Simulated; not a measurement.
# TiNi: a relaxation

The task: find the equilibrium cell of TiNi.

Method: DFT r2SCAN, scalar-relativistic, plane waves, PAW.

**What is known from experiment.**

The values concern the monoclinic martensite of NiTi. The cell comes from Rietveld refinement of synchrotron X-ray data taken at 100 K on gas-atomized Ni50.1Ti49.9 powder: the monoclinic angle β is 97.58°, and the edges measure 4.6543 Å along c, 4.1152 Å along b (the unique axis) and 2.8804 Å along a [1]. The refinement included 0.8% Ti₂Ni; a further broad feature could be fitted almost equally well as R phase or as orthorhombic B19, and its significance was left unclear [1]. The last digits of the cell are therefore a poor test of a calculation.

For the electric field gradient at Ti, a lineshape fit to the wide-line spectrum of the same composition at 4 K gives ⁴⁷ν_Q = 775 kHz and η = 0.60 [1]. An earlier report, quoted there, has 750 kHz with the same η [1]. Here ν_Q = 3eQV_zz/[2I(2I−1)h] with I = 5/2, so it must be multiplied by 20/3 to give eQV_zz/h. The comparison is one of magnitude, since such a spectrum does not fix the sign of V_zz.

The Ti shift from the 4 K fit is 2820 ppm relative to liquid TiCl₄, against an earlier 2700 ppm, converted to the same standard [1]. It combines Knight and chemical shifts, so a computed spin contribution alone is not comparable. The two results differ by 120 ppm.

Sources

[1] "NMR study of Ni50+xTi50-x Strain-Glass" (2023, arXiv:2307.15312)

This is context; the session makes no direct comparison.

### Step 1. The structure to begin with

Symmetry: P2_1/m, No. 11, monoclinic system. The conventional cell has a = 2.884 Å, b = 4.110 Å, c = 4.665 Å, α = 90.00°, β = 98.10°, γ = 90.00°. Ti (site symmetry m) is surrounded by 7 Ni at 2.47 to 2.72 Å. Around Ni (site symmetry m) lie 7 Ti at 2.47 to 2.72 Å and 2 Ni at 2.59 Å.

Structure file:

```cif
data_structure
_symmetry_space_group_name_H-M 'P2_1/m'
_symmetry_Int_Tables_number 11
_cell_length_a 2.8840
_cell_length_b 4.1100
_cell_length_c 4.6650
_cell_angle_alpha 90.000
_cell_angle_beta 98.100
_cell_angle_gamma 90.000
_cell_volume 54.74
loop_
_atom_site_label
_atom_site_type_symbol
_atom_site_symmetry_multiplicity
_atom_site_Wyckoff_symbol
_atom_site_fract_x
_atom_site_fract_y
_atom_site_fract_z
_atom_site_occupancy
Ti1 Ti 2 e 0.43900 0.75000 0.73300 1
Ni1 Ni 2 e 0.03400 0.75000 0.17000 1
```

Source of the structure: the Crystallography Open Database.

### Step 2. Quick check of gap, pressure and forces

input.yaml reads:

```yaml
crystal:
  lattice:
    - [2.8840018728, 0.0, 0.0]
    - [0.0, 4.11, 0.0]
    - [-0.6573051904, 0.0, 4.618460229]
  atoms:
    - { symbol: Ti, position: [0.439, 0.75, 0.733] }
    - { symbol: Ti, position: [0.561, 0.25, 0.267] }
    - { symbol: Ni, position: [0.034, 0.75, 0.17], spin: 2.0 }
    - { symbol: Ni, position: [0.966, 0.25, 0.83], spin: 2.0 }
basis:
  ecutwfc: 500
kpoints:
  mp_grid: { grid: [6, 4, 4] }
hamiltonian:
  xc: r2scan
scf:
  occupations: { method: gaussian, width: 0.1 }
  lower_state_search: "off"
output:
  forces: true
  stress: true
  eigenvalues: true
  populations: true
magnetization:
  spin_polarized: true
```

Run with:

```
dft run input.yaml --threads 1 --pin off --max-ram 2560MiB --backend cpu --events-out ev --progress --plain --runs-dir out
```

What it wrote, cut to the lines that bear on the results:

```text
Warning: RAYON_NUM_THREADS=1 ignored (pool sized by the plan → 1); use --threads N
[...]
Pseudopotentials: kind: paw
Pseudopotential: Ti, paw, valence charge 12, recommended cutoff 500 eV (meta_gga), Ti.paw
Pseudopotential: Ni, paw, valence charge 18, recommended cutoff 500 eV (meta_gga), Ni.paw
Functional definition: r2SCAN
[...]
Crystal: 4 atoms, lattice volume = 54.744 Å³
Basis set: ecut = 500 eV, 1405 PW (Γ), exchange–correlation on 96×120×144 points (64 copies of the dense FFT grid, shifted against one another)
Bands: 39, of which v1, the nominal top of the filled ones, is band 30 counted from 1 (29 counted from 0)
Symmetry: 4 space group operations
Space group: P21/m (ITA 11), of the structure as read, at distance tolerance 3.8e-5 Å
Magnetic group: BNS 11.50 (UNI 57), of the structure as read, at distance tolerance 3.8e-5 Å
k-points: 42 of 96
[...]
WARN: the starting moments were not kept: the SCF closed with an absolute magnetisation of 3.4e-5 μB, where they sum to 4 μB in size (2 sites). That is at most 0.1 of that sum. Measured as dr2_m measures the in/out step, that magnetisation stands 4.7e-10 eV from none, at or under the [...]
Free energy (F): -16700.905142 eV
[...]
E sigma→0 (E₀):  -16700.903037 eV
Entropy (-TS):   -0.004210 eV (-1.053 meV/atom)
Fermi energy:    15.853857 eV
[...]
--- Forces (eV/Å), atoms counted from 1 ---
  atom   1  Ti    -0.18556121     0.00000000    -0.63960630
  atom   2  Ti     0.18556121     0.00000000     0.63960630
  atom   3  Ni     0.08606272     0.00000000     0.16940423
  atom   4  Ni    -0.08606272     0.00000000    -0.16940423
[...]
--- Stress (GPa, compression-positive) ---
       -0.840483       0.000000       1.262299
        0.000000      -2.733948       0.000000
        1.262298       0.000000      -0.853878
  P = ⅓ Tr σ = -1.4761 GPa (-14.761 kbar)
--- Band table (eV; the first three rows and the last of 84) ---
[...]
--- Löwdin populations: 4 sites ---
  site symbol       q [e]    m [muB]
     0     Ti     11.8130     0.0000
     1     Ti     11.8130     0.0000
     2     Ni     17.8012    -0.0000
     3     Ni     17.8012    -0.0000
  spilling = 0.012862 (of n_electrons = 60.000000)
```


Site by site:

```tsv
atom	Löwdin electrons
Ti1	11.81
Ti2	11.81
Ni3	17.80
Ni4	17.80
```

The Löwdin counts miss 0.77 of the 60 electrons, which the atomic orbitals do not span, so they are no charges.

Read-out: pressure -1.5 GPa, largest force 0.67 eV/Å, gap on this mesh none (metal). Stress or forces are large, so a loose relaxation on a coarse mesh comes first.

(Part 1 of 3 ends here.)

Wall time of the runs with 4 atoms in the input, where recorded: r2SCAN single point, 2.4 min; r2SCAN cell relaxation, 4.4 min. They ran on one thread of Arm Neoverse N1. This isn't a like-for-like benchmark. The hosts were shared with other jobs. The program was a development build.
